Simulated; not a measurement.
# SnAu: guest atoms put in

This session takes SnAu and sets out to relax the crystal and test it as a host for H.

The COD entry's cell or inner coordinates are ideal or old and differ from later refinements, so a difference from it is no clean test against experiment.

Program: an electronic-structure code. Level of theory: DFT r2SCAN, scalar-relativistic, plane waves, PAW. These are calculated values, not measurements.

2 further runs of the same task are left out: 2 set aside as unsound or not needed.

**The experiment to reproduce.**

Structure determination on bulk crystals gives $a = 4.322$ Å and $c = 5.523$ Å, values quoted from earlier work [1].

Core-level photoemission with Al K$\alpha$ radiation was applied to a layer about 11 nm thick, made by depositing tin on Au(111) at room temperature, with a Au:Sn ratio of 0.9. Line-shape fits place Sn $4d_{5/2}$ at $24.18 \pm 0.05$ eV below the Fermi level, deeper than in tin metal, and Au $4f_{7/2}$ at 84.87 eV; the gold fit also has a second component at lower binding energy [1]. Screening of the core hole lowers such energies relative to a frozen-orbital calculation.

For an interdiffused 5 nm Au/Sn bilayer on Si(100), Sn $3d_{5/2}$ lies at 485.0 eV, which the source reads as a shift of 1.0 eV from metallic tin and as confirming a bimetallic compound [2]. The same value is given for the AuSn and AuSn$_2$ samples, and tin metal is usually placed close to this energy too, so this line alone is weak evidence of alloying and does not identify the phase.

Valence-band photoemission from thick AuSn layers on Au(111), where the substrate signal is almost fully suppressed, shows Au $5d$ peaks at 4.9 and 7 eV below the Fermi level, with a shoulder at 5.9 eV between them [1]. A weaker peak at 1.3 eV, which grows with tin deposition, is assigned with the help of a calculation to hybridised Au $5d$ and Sn $5p$ states [1]. These are maxima of a spectrum weighted by photoemission cross-sections, not energies of single bands.

Sources

[1] "Electronic structure of Au-Sn compounds grown on Au(111)" (2019, arXiv:1911.10002)
[2] "Microstructure and Optical Properties of Nanostructural Thin Films Fabricated through Oxidation of Au–Sn Intermetallic Compounds" (2021, doi:10.3390/ma14144034)

Compared below:

From “Electronic structure of Au-Sn compounds grown on Au(111)”, 2019, arxiv:1911.10002, for a bulk crystal of SnAu: lattice constant a 4.322 Å; lattice constant c 5.523 Å.

The results are compared with them further down.

### Step 1. The structure to begin with

The structure is hexagonal, space group P6_3/mmc (No. 194). The conventional cell has a = 4.314 Å, b = 4.314 Å, c = 5.512 Å, α = 90.00°, β = 90.00°, γ = 120.00°. Sn (site symmetry -6m2) has 6 Au at 2.85 Å as nearest neighbours. Au (site symmetry -3m) has 2 Au at 2.76 Å and 6 Sn at 2.85 Å as nearest neighbours.

As a file:

```cif
data_structure
_symmetry_space_group_name_H-M 'P 1'
_symmetry_Int_Tables_number 1
_cell_length_a 4.3140
_cell_length_b 4.3140
_cell_length_c 5.5120
_cell_angle_alpha 90.000
_cell_angle_beta 90.000
_cell_angle_gamma 120.000
_cell_volume 88.84
loop_
_atom_site_label
_atom_site_type_symbol
_atom_site_fract_x
_atom_site_fract_y
_atom_site_fract_z
_atom_site_occupancy
Sn1 Sn 0.33333 0.66667 0.25000 1
Sn2 Sn 0.66667 0.33333 0.75000 1
Au1 Au 0.00000 0.00000 0.00000 1
Au2 Au 0.00000 0.00000 0.50000 1
```

The structure comes from the Crystallography Open Database.

### Step 2. Quick check of gap, pressure and forces

Input file input.yaml:

```yaml
crystal:
  lattice:
    - [4.314, 0.0, 0.0]
    - [-2.157, 3.7360335919, 0.0]
    - [0.0, 0.0, 5.512]
  atoms:
    - { symbol: Sn, position: [0.3333333333, 0.6666666667, 0.25] }
    - { symbol: Sn, position: [0.6666666667, 0.3333333333, 0.75] }
    - { symbol: Au, position: [0.0, 0.0, 0.0] }
    - { symbol: Au, position: [0.0, 0.0, 0.5] }
basis:
  ecutwfc: 500
kpoints:
  mp_grid: { grid: [6, 6, 4] }
hamiltonian:
  xc: r2scan
scf:
  occupations: { method: gaussian, width: 0.1 }
output:
  forces: true
  stress: true
  eigenvalues: true
```

Command:

```console
> dft run input.yaml --threads 2 --pin off --max-ram 5120MiB --backend cpu --events-out ev --progress --plain --runs-dir out
```

What it wrote, cut to the lines that bear on the results:

```text
Warning: RAYON_NUM_THREADS=2 ignored (pool sized by the plan → 2); use --threads N
[...]
Pseudopotentials: kind: paw
Pseudopotential: Sn, paw, valence charge 14, recommended cutoff 500 eV (meta_gga), Sn.paw
Pseudopotential: Au, paw, valence charge 19, recommended cutoff 500 eV (meta_gga), Au.paw
Functional definition: r2SCAN
[...]
Crystal: 4 atoms, lattice volume = 88.838 Å³
Basis set: ecut = 500 eV, 2247 PW (Γ), exchange–correlation on 128×128×180 points (64 copies of the dense FFT grid, shifted against one another)
Bands: 40, of which v1, the nominal top of the filled ones, is band 33 counted from 1 (32 counted from 0)
Symmetry: 24 space group operations
Space group: P63/mmc (ITA 194), of the structure as read, at distance tolerance 4.5e-5 Å
k-points: 21 of 144
[...]
SCF iter   1: F=—  HF=-38404.768847 eV  |F-HF|=—  |Δ(HF+E_count)|=         —  Δρ=9.01e-3  dr2=9.00e-2  dr2_τ=2.37e-2  ethr=1.77e-3  ⟨swp⟩=6.7  Hψ=3404  notcnv=0  defer=5
[...]
SCF iter   6: F=-38404.776524 eV  HF=-38404.776524 eV  |F-HF|=1.75e-8  |Δ(HF+E_count)|=   2.40e-6  Δρ=9.69e-6  dr2=5.46e-8  dr2_τ=3.60e-9  ethr=1.52e-10  ⟨swp⟩=8.5  Hψ=4539  notcnv=0
[...]
SCF converged after 6 iterations
Free energy (F): -38404.776524 eV
[...]
E sigma→0 (E₀):  -38404.773189 eV
Entropy (-TS):   -0.006671 eV (-1.668 meV/atom)
Fermi energy:    14.639076 eV
[...]
--- Forces (eV/Å), atoms counted from 1 ---
  atom   1  Sn     0.00000000     0.00000000     0.00000000
  atom   2  Sn     0.00000000    -0.00000000    -0.00000000
  atom   3  Au    -0.00000000    -0.00000000     0.00000000
  atom   4  Au     0.00000000    -0.00000000     0.00000000
[...]
--- Stress (GPa, compression-positive) ---
        2.812266       0.000000       0.000000
        0.000000       2.812266       0.000000
        0.000000       0.000000       4.613521
  P = ⅓ Tr σ = 3.4127 GPa (34.127 kbar)
--- Band table (eV; the first three rows and the last of 21) ---
[...]
```

Run time: 4.8 s. Hardware: 2 threads of Arm Neoverse V2, shared host; peak memory 0.59 GiB.

The probe gives pressure 3.4 GPa, largest force 0.00 eV/Å, gap on this mesh none (metal). The gap decides the next run's mesh: 12×12×6 points.

### Step 3. Full relaxation

input.yaml: that of step 2 with these lines changed.

```diff
@@ -13,3 +13,3 @@
 kpoints:
-  mp_grid: { grid: [6, 6, 4] }
+  mp_grid: { grid: [12, 12, 6] }
 hamiltonian:
@@ -22 +22,6 @@
   eigenvalues: true
+relax:
+  adjacent_minimum: "off"
+  f_tol: 0.02
+  max_steps: 70
+  cell: { stress_tol: 0.1 }
```

Command:

```console
> dft run input.yaml --threads 2 --pin off --max-ram 5120MiB --backend cpu --events-out ev --progress --plain --runs-dir out
```

What it wrote:

```text
Warning: RAYON_NUM_THREADS=2 ignored (pool sized by the plan → 2); use --threads N
Engine: dft, aarch64-unknown-linux-gnu
[... 4 set-up lines as earlier in the session ...]
  parameter k0 = 0.174
  parameter k1 = 0.065
  parameter a1 = 4.9479
  exchange = r2scan_x(k0 = k0, k1 = k1, a1 = a1)
  correlation = r2scan_c
Crystal: 4 atoms, lattice volume = 88.838 Å³
Basis set: ecut = 500 eV, 2247 PW (Γ), exchange–correlation on 128×128×180 points (64 copies of the dense FFT grid, shifted against one another)
Bands: 40, of which v1, the nominal top of the filled ones, is band 33 counted from 1 (32 counted from 0)
[... 2 set-up lines as earlier in the session ...]
k-points: 76 of 864
Non-local potential: Sn, projectors of the file, l = 0: 2, l = 1: 2, l = 2: 2, l = 3: 2
Non-local potential: Au, projectors of the file, l = 0: 3, l = 1: 2, l = 2: 2, l = 3: 1
PAW form: soft (Blöchl's): semilocal exchange-correlation on the pseudo side does not see the compensation charge
PAW frozen core: Sn, regenerated for the run's functional (the file was generated under x = pbe(κ = 0.804, μ = 0.2195149727645171), c = pbe(β = 0.06672455060314922))
PAW frozen core: Au, regenerated for the run's functional (the file was generated under x = pbe(κ = 0.804, μ = 0.2195149727645171), c = pbe(β = 0.06672455060314922))
PAW one-centre angular grid: Sn, 590 points (default); XC on 249 of its mesh's 2787 points in the sphere
PAW one-centre angular grid: Au, 590 points (default); XC on 160 Gauss nodes
Initial density: superposition of atomic densities (neutral atoms: chi_scale 0, normalization atom), corrected by the library's trained network
Initial wavefunctions: pseudopotential atomic-orbital guess
Functional: x = r2scan, c = r2scan; τ floored in thin density (d = 2e-4 eV/Å³)
SCF iter   1: F=—  HF=-38404.779397 eV  |F-HF|=—  |Δ(HF+E_count)|=         —  Δρ=9.20e-3  dr2=9.36e-2  dr2_τ=2.37e-2  ethr=1.77e-3  ⟨swp⟩=6.9  Hψ=12426  notcnv=0  defer=14
preconditioner: auto → LDOS  [metal: Δε(μ)=0.026 eV  Ē_g=16.554 eV  σ=0.100 eV  W_gap=0.15  n_scr=22 (ndim 8)  ℏωp=27.9 eV  f_vac=0.023  D(μ)=1.12/eV (n_scr^D=2)  β→1.0]
SCF iter   2: F=—  HF=-38404.806950 eV  |F-HF|=—  |Δ(HF+E_count)|=   2.76e-2  Δρ=9.60e-3  dr2=8.60e-2  dr2_τ=1.42e-2  ethr=1.42e-4  ⟨swp⟩=2.1  Hψ=6405  notcnv=0  defer=158
SCF iter   3: F=—  HF=-38404.784166 eV  |F-HF|=—  |Δ(HF+E_count)|=   2.28e-2  Δρ=8.14e-4  dr2=4.07e-4  dr2_τ=4.19e-5  ethr=1.30e-4  ⟨swp⟩=2.0  Hψ=4217  notcnv=0  defer=158
SCF iter   4: F=—  HF=-38404.784324 eV  |F-HF|=—  |Δ(HF+E_count)|=   1.57e-4  Δρ=1.06e-4  dr2=7.45e-6  dr2_τ=1.00e-6  ethr=6.17e-7  ⟨swp⟩=2.1  Hψ=5429  notcnv=0  defer=158
SCF iter   5: F=—  HF=-38404.784323 eV  |F-HF|=—  |Δ(HF+E_count)|=   4.98e-7  Δρ=2.54e-5  dr2=6.45e-7  dr2_τ=3.21e-8  ethr=1.13e-8  ⟨swp⟩=2.1  Hψ=4770  notcnv=0  defer=158
SCF iter   6: F=-38404.784323 eV  HF=-38404.784323 eV  |F-HF|=1.81e-8  |Δ(HF+E_count)|=   1.03e-7  Δρ=6.96e-6  dr2=2.13e-8  dr2_τ=2.70e-9  ethr=1.52e-10  ⟨swp⟩=10.2  Hψ=15195  notcnv=0
SCF 1 converged in 6 iterations: F = -38404.784323 eV  dr2 = 2.13e-8
relax step   1: F+E_penalty+E_count = -38404.78432299 eV  Δ(F+E_penalty+E_count) = +0.000e0 eV  max|allowed force component| = 9.136e-17 eV/Å  Δτ_max = 0.0000 Å  P = +3.221 GPa  Ω = 88.838 Å³  (6 SCF iters, dr2 threshold 1.00e-7 eV, accepted)
Crystal: 4 atoms, lattice volume = 95.964 Å³
Basis set: ecut = 500 eV, 2421 PW (Γ), exchange–correlation on 128×128×180 points (64 copies of the dense FFT grid, shifted against one another)
Initial density: handed on by an earlier stage of this run
Initial wavefunctions: those handed on with the density
iter 1 solved again at ethr=2.95e-4 eV; its pass at ethr=3.10e-3 eV (dr2=1.95e-1 eV) is discarded
SCF iter   1: F=—  HF=-38404.235253 eV  |F-HF|=—  |Δ(HF+E_count)|=         —  Δρ=1.15e-2  dr2=2.00e-1  dr2_τ=3.64e-1  ethr=2.95e-4  ⟨swp⟩=1.2  Hψ=14474  notcnv=0
preconditioner: auto → LDOS  [metal: Δε(μ)=0.022 eV  Ē_g=16.028 eV  σ=0.100 eV  W_gap=0.12  n_scr=22 (ndim 8)  ℏωp=26.8 eV  f_vac=0.033  D(μ)=1.60/eV (n_scr^D=8)  β→1.0]
SCF iter   2: F=—  HF=-38404.811175 eV  |F-HF|=—  |Δ(HF+E_count)|=   5.76e-1  Δρ=1.34e-2  dr2=1.79e-1  dr2_τ=2.94e-2  ethr=2.95e-4  ⟨swp⟩=2.4  Hψ=5974  notcnv=0
SCF iter   3: F=—  HF=-38404.768777 eV  |F-HF|=—  |Δ(HF+E_count)|=   4.24e-2  Δρ=2.55e-3  dr2=4.74e-3  dr2_τ=3.74e-4  ethr=2.71e-4  ⟨swp⟩=2.0  Hψ=4946  notcnv=0  defer=125
SCF iter   4: F=—  HF=-38404.768403 eV  |F-HF|=—  |Δ(HF+E_count)|=   3.74e-4  Δρ=4.40e-4  dr2=1.92e-4  dr2_τ=1.45e-5  ethr=7.18e-6  ⟨swp⟩=2.0  Hψ=5391  notcnv=0  defer=125
SCF iter   5: F=—  HF=-38404.768362 eV  |F-HF|=—  |Δ(HF+E_count)|=   4.14e-5  Δρ=7.30e-5  dr2=5.69e-6  dr2_τ=2.32e-7  ethr=2.92e-7  ⟨swp⟩=3.0  Hψ=5614  notcnv=0  defer=125
SCF iter   6: F=-38404.768361 eV  HF=-38404.768361 eV  |F-HF|=8.64e-8  |Δ(HF+E_count)|=   7.73e-7  Δρ=1.38e-5  dr2=2.36e-7  dr2_τ=8.56e-9  ethr=6.06e-10  ⟨swp⟩=8.2  Hψ=15040  notcnv=0
SCF 2 converged in 6 iterations: F = -38404.768361 eV  dr2 = 2.36e-7
relax step   2: F+E_penalty+E_count = -38404.76836071 eV  Δ(F+E_penalty+E_count) = +1.596e-2 eV  max|allowed force component| = 4.626e-18 eV/Å  Δτ_max = 0.0000 Å  P = -3.316 GPa  Ω = 95.964 Å³  energy of the carried Pulay correction = -1.466e-3 eV  (6 SCF iters, dr2 threshold 4.00e-7 eV, rejected (line search))
Crystal: 4 atoms, lattice volume = 91.865 Å³
Basis set: ecut = 500 eV, 2295 PW (Γ), exchange–correlation on 128×128×180 points (64 copies of the dense FFT grid, shifted against one another)
iter 1 solved again at ethr=7.48e-5 eV; its pass at ethr=3.10e-3 eV (dr2=4.93e-2 eV) is discarded
SCF iter   1: F=—  HF=-38404.668989 eV  |F-HF|=—  |Δ(HF+E_count)|=         —  Δρ=5.70e-3  dr2=5.03e-2  dr2_τ=1.10e-1  ethr=7.48e-5  ⟨swp⟩=1.2  Hψ=14266  notcnv=0
preconditioner: auto → LDOS  [metal: Δε(μ)=0.012 eV  Ē_g=16.296 eV  σ=0.100 eV  W_gap=0.06  n_scr=22 (ndim 8)  ℏωp=27.4 eV  f_vac=0.024  D(μ)=1.32/eV (n_scr^D=2)  β→1.0]
SCF iter   2: F=—  HF=-38404.822955 eV  |F-HF|=—  |Δ(HF+E_count)|=   1.54e-1  Δρ=6.01e-3  dr2=3.64e-2  dr2_τ=6.11e-3  ethr=7.48e-5  ⟨swp⟩=2.0  Hψ=5927  notcnv=0
SCF iter   3: F=—  HF=-38404.813962 eV  |F-HF|=—  |Δ(HF+E_count)|=   8.99e-3  Δρ=3.85e-4  dr2=7.70e-5  dr2_τ=4.41e-5  ethr=5.51e-5  ⟨swp⟩=2.0  Hψ=4542  notcnv=0
SCF iter   4: F=—  HF=-38404.814067 eV  |F-HF|=—  |Δ(HF+E_count)|=   1.06e-4  Δρ=1.29e-4  dr2=1.43e-5  dr2_τ=8.93e-7  ethr=1.17e-7  ⟨swp⟩=2.0  Hψ=5438  notcnv=0
SCF iter   5: F=—  HF=-38404.814069 eV  |F-HF|=—  |Δ(HF+E_count)|=   1.74e-6  Δρ=3.53e-5  dr2=9.29e-7  dr2_τ=2.67e-8  ethr=2.16e-8  ⟨swp⟩=2.0  Hψ=4782  notcnv=0
SCF iter   6: F=—  HF=-38404.814068 eV  |F-HF|=—  |Δ(HF+E_count)|=   9.88e-7  Δρ=4.84e-6  dr2=1.15e-8  dr2_τ=2.26e-9  ethr=1.41e-9  ⟨swp⟩=2.0  Hψ=4778  notcnv=0
SCF iter   7: F=—  HF=-38404.814068 eV  |F-HF|=—  |Δ(HF+E_count)|=   2.29e-8  Δρ=9.64e-7  dr2=6.82e-10  dr2_τ=1.00e-10  ethr=1.74e-11  ⟨swp⟩=2.0  Hψ=5284  notcnv=0
SCF iter   8: F=-38404.814068 eV  HF=-38404.814068 eV  |F-HF|=2.18e-11  |Δ(HF+E_count)|=  6.11e-10  Δρ=1.48e-7  dr2=9.68e-12  dr2_τ=1.69e-12  ethr=1.00e-12  ⟨swp⟩=9.0  Hψ=13184  notcnv=0
SCF 3 converged in 8 iterations: F = -38404.814068 eV  dr2 = 9.68e-12
relax step   3: F+E_penalty+E_count = -38404.81406817 eV  Δ(F+E_penalty+E_count) = -2.975e-2 eV  max|allowed force component| = 3.701e-17 eV/Å  Δτ_max = 0.0000 Å  P = -0.015 GPa  Ω = 91.865 Å³  energy of the carried Pulay correction = -6.365e-4 eV  (8 SCF iters, accepted)
Initial wavefunctions: pseudopotential atomic-orbital guess (no wavefunctions were taken with the density)
iter 1 solved again at ethr=5.58e-8 eV; its pass at ethr=3.10e-3 eV (dr2=3.68e-5 eV) is discarded
SCF iter   1: F=—  HF=-38404.807327 eV  |F-HF|=—  |Δ(HF+E_count)|=         —  Δρ=9.25e-4  dr2=1.43e-5  dr2_τ=3.42e-6  ethr=5.58e-8  ⟨swp⟩=4.4  Hψ=20950  notcnv=0
preconditioner: auto → LDOS  [metal: Δε(μ)=0.021 eV  Ē_g=16.288 eV  σ=0.100 eV  W_gap=0.12  n_scr=22 (ndim 8)  ℏωp=27.4 eV  f_vac=0.025  D(μ)=1.32/eV (n_scr^D=2)  β→1.0]
SCF iter   2: F=—  HF=-38404.814789 eV  |F-HF|=—  |Δ(HF+E_count)|=   7.46e-3  Δρ=1.97e-5  dr2=1.75e-7  dr2_τ=2.34e-8  ethr=2.17e-8  ⟨swp⟩=2.3  Hψ=5531  notcnv=0
SCF iter   3: F=—  HF=-38404.814786 eV  |F-HF|=—  |Δ(HF+E_count)|=   2.28e-6  Δρ=3.93e-6  dr2=7.81e-9  dr2_τ=7.10e-10  ethr=2.65e-10  ⟨swp⟩=2.0  Hψ=5401  notcnv=0
SCF iter   4: F=—  HF=-38404.814786 eV  |F-HF|=—  |Δ(HF+E_count)|=   1.14e-8  Δρ=1.50e-6  dr2=1.98e-9  dr2_τ=2.22e-10  ethr=1.18e-11  ⟨swp⟩=2.0  Hψ=5548  notcnv=0
SCF iter   5: F=—  HF=-38404.814786 eV  |F-HF|=—  |Δ(HF+E_count)|=  1.60e-10  Δρ=5.09e-7  dr2=3.30e-10  dr2_τ=6.11e-11  ethr=3.00e-12  ⟨swp⟩=2.0  Hψ=5361  notcnv=0
SCF iter   6: F=-38404.814786 eV  HF=-38404.814786 eV  |F-HF|=7.28e-12  |Δ(HF+E_count)|=  7.28e-12  Δρ=1.26e-7  dr2=1.67e-11  dr2_τ=1.82e-12  ethr=1.00e-12  ⟨swp⟩=4.9  Hψ=10064  notcnv=0
SCF 4 converged in 6 iterations: F = -38404.814786 eV  dr2 = 1.67e-11
relax step   4: F+E_penalty+E_count = -38404.81478632 eV  Δ(F+E_penalty+E_count) = -7.181e-4 eV  max|allowed force component| = 3.701e-17 eV/Å  Δτ_max = 0.0000 Å  P = -0.007 GPa  Ω = 91.865 Å³  stress off target by 3.58e-2 GPa  SCF on the basis re-selected at this cell (its energy is not comparable with the rows above)  (6 SCF iters)
basis re-selected at this cell: Δ(F+E_penalty+E_count) = -7.181e-4 eV, ΔP = +0.008 GPa vs the last step (what re-selecting the basis moved, of the pressure what is left beyond the Pulay correction that the steps carried, after the strain that the cell walked since its last selection, with what the two solves' SCF thresholds leave and, on support functions, any second-order correction that the steps lacked; it is no measure of the basis error at this ecutwfc). This SCF's stress stands 3.58e-2 GPa from its target on what of the cell is left free (relax.cell.stress_tol is 1.00e-1 GPa) and its largest allowed force component is 3.70e-17 eV/Å (relax.f_tol is 2.00e-2 eV/Å): within both
SCF converged after 6 iterations
Free energy (F): -38404.814786 eV
Harris-Foulkes:  -38404.814786 eV  (|F-HF|=7.28e-12)
Internal energy: -38404.808197 eV  (E = F + TS)
E sigma→0 (E₀):  -38404.811491 eV
Entropy (-TS):   -0.006590 eV (-1.647 meV/atom)
Fermi energy:    13.954300 eV
--- Per-component energies (eV) ---
  E_band       = -825.704237
  E_kinetic    = 1582.367202
  E_local      = -6384.732643  (includes V_loc(G=0)·N_el)
  E_nonlocal   = 82.167842
  E_hartree    = 3070.712928
  E_xc         = -1186.209939
  E_vxc        = -825.033252  (∫ρ·V_xc dr)
  E_paw        = -27780.429190  (= ΣΔE_a)
  E_vpaw       = -1478.037527  (= ΣTr[D̂ρ^β])
  E_aug_tail   = 0.001523  (compensation charges beyond the density's cutoff)
  E_vtau       = 56.136540  (kinetic-family band-sum trace: ∫τ·v_τ [+ j·A + Jᵃ·Aᵃ] dr)
  E_ewald      = -7789.803912
  E_core_change = 1.117992  (= ΣΔE_core)
  E_smearing   = -0.006590  (= −TS)
  E_closure    = 0.000000  (closes the sum)
  Σ components = -38404.814786   (vs F -38404.814786, Δ=0.00e0)
--- Forces (eV/Å), atoms counted from 1 ---
  atom   1  Sn     0.00000000    -0.00000000    -0.00000000
  atom   2  Sn     0.00000000     0.00000000     0.00000000
  atom   3  Au     0.00000000    -0.00000000     0.00000000
  atom   4  Au    -0.00000000    -0.00000000     0.00000000
  max |Σ_I F_I| component: 9.25e-18 eV/Å
--- Stress (GPa, compression-positive) ---
       -0.027989       0.000000       0.000000
       -0.000000      -0.027989      -0.000000
        0.000000      -0.000000       0.035756
  P = ⅓ Tr σ = -0.0067 GPa (-0.067 kbar)
--- Band table (eV; the first three rows and the last of 76) ---
  k-point 0: bands = ["-94.5231", "-94.5160", "-45.4674", "-45.3573", "-45.3573", "-45.3412", "-45.3412", "-45.2899", "-8.4391", "-8.4391", "-8.4205", "-8.4205", "-8.4139", "-8.4139", "-8.3999", "-8.3854", "-8.3771", "-8.3771", "2.7180", "7.1169", "7.3478", "7.5244", "7.5244", "7.5336", "8.3695", "8.3695", "9.0118", "9.0118", "9.9602", "9.9602", "12.8987", "14.8794", "14.8794", "17.1590", "17.1912", "17.4086", "17.4086", "18.2306", "20.1943", "20.1943"]
  k-point 1: bands = ["-94.5227", "-94.5165", "-45.4557", "-45.3563", "-45.3563", "-45.3423", "-45.3423", "-45.3019", "-8.4378", "-8.4378", "-8.4217", "-8.4217", "-8.4115", "-8.4115", "-8.3988", "-8.3862", "-8.3796", "-8.3796", "2.8739", "6.1909", "7.2904", "7.6223", "7.6223", "8.4341", "8.4341", "8.5339", "8.9252", "8.9252", "9.7640", "9.7640", "12.7891", "15.1644", "15.1644", "16.6117", "17.3535", "17.3535", "17.5336", "18.3579", "20.0993", "20.0993"]
  k-point 2: bands = ["-94.5214", "-94.5178", "-45.4234", "-45.3533", "-45.3533", "-45.3452", "-45.3452", "-45.3347", "-8.4344", "-8.4344", "-8.4251", "-8.4251", "-8.4049", "-8.4049", "-8.3959", "-8.3886", "-8.3865", "-8.3865", "3.3319", "5.0359", "7.7788", "7.8987", "7.8987", "8.6223", "8.6223", "8.6721", "8.6721", "8.9107", "9.3362", "9.3362", "13.0454", "15.4280", "15.8466", "15.8466", "17.1233", "17.1233", "18.3561", "18.5980", "19.9510", "19.9510"]
  k-point 75: bands = ["-94.5196", "-94.5196", "-45.3791", "-45.3791", "-45.3498", "-45.3498", "-45.3497", "-45.3497", "-8.4200", "-8.4200", "-8.4123", "-8.4123", "-8.4098", "-8.4098", "-8.4095", "-8.4095", "-8.3735", "-8.3735", "5.6109", "5.6109", "8.0571", "8.0571", "8.2757", "8.2757", "8.5770", "8.5770", "9.0113", "9.0113", "9.0803", "9.0803", "10.5605", "10.5605", "11.6317", "11.6317", "19.0895", "19.0895", "20.1078", "20.1078", "21.1167", "21.1167"]
--- Relaxed structure (3 steps of the walk, 2 accepted, 1 SCFs on fresh bases) ---
  F+E_penalty+E_count = -38404.81478632 eV   max|allowed force component| = 3.701e-17 eV/Å   (the final SCF, on the basis selected at the relaxed cell)
  cell:  # Å, volume = 91.8651 Å³
    - [4.352505156749654, 0.0, 0.0]
    - [-2.176252578374827, 3.7693800358479703, 1.7131934924768895e-18]
    - [0.0, 2.5275796638908878e-18, 5.599400423554564]
  atoms:
    - { symbol: Sn, position: [0.33333333333333337, 0.6666666666666667, 0.25] }
    - { symbol: Sn, position: [0.6666666666666667, 0.33333333333333337, 0.75] }
    - { symbol: Au, position: [1.1940142302138196e-34, 1.3424511423999996e-36, 0.0] }
    - { symbol: Au, position: [1.2037062152420224e-34, 0.0, 0.5] }
```

Wall time 65 s (2 threads of Arm Neoverse V2, shared host); peak memory 0.72 GiB.

Relaxation path:

```
step  E - E(step 1) (eV/cell)  largest force component (eV/Å)  pressure (GPa)  volume (Å³)
   1                   0.0000                          0.0000            3.22        88.84
   2                   0.0160                          0.0000           -3.32        95.96
   3                  -0.0297                          0.0000           -0.01        91.87
   4                  -0.0305                          0.0000           -0.01        91.87
```

Step 1 is the start. Step 4 repeats the geometry before it on a plane-wave basis chosen anew for that cell, so its energy need not be comparable with the rows above. Step 2 was tried and not accepted.

|  | before | after | change |
| --- | --- | --- | --- |
| a (Å) | 4.314 | 4.353 | +0.9 % |
| b (Å) | 4.314 | 4.353 | +0.9 % |
| c (Å) | 5.512 | 5.599 | +1.6 % |
| volume (Å³/atom) | 22.21 | 22.97 | +3.4 % |
| shortest distance (Å) | 2.756 | 2.800 | +1.6 % |
| space group (0.01 Å) | P6_3/mmc | P6_3/mmc | same |

Forces and stress were held to the start's 24 operations: a distortion of lower symmetry was not tested.

### Step 4. Next: 2 H put on empty site 1 in one host cell

The empty site lies 2.52 Å from the nearest host atom; the cell of 1 host cell is widened for the start only if the site is tight.

The cell holds 2 Sn, 2 Au, 2 H: a = 4.353 Å, b = 4.353 Å, c = 5.599 Å, α = 90.00°, β = 90.00°, γ = 120.00°.

(Continued in part 2 of 2.)
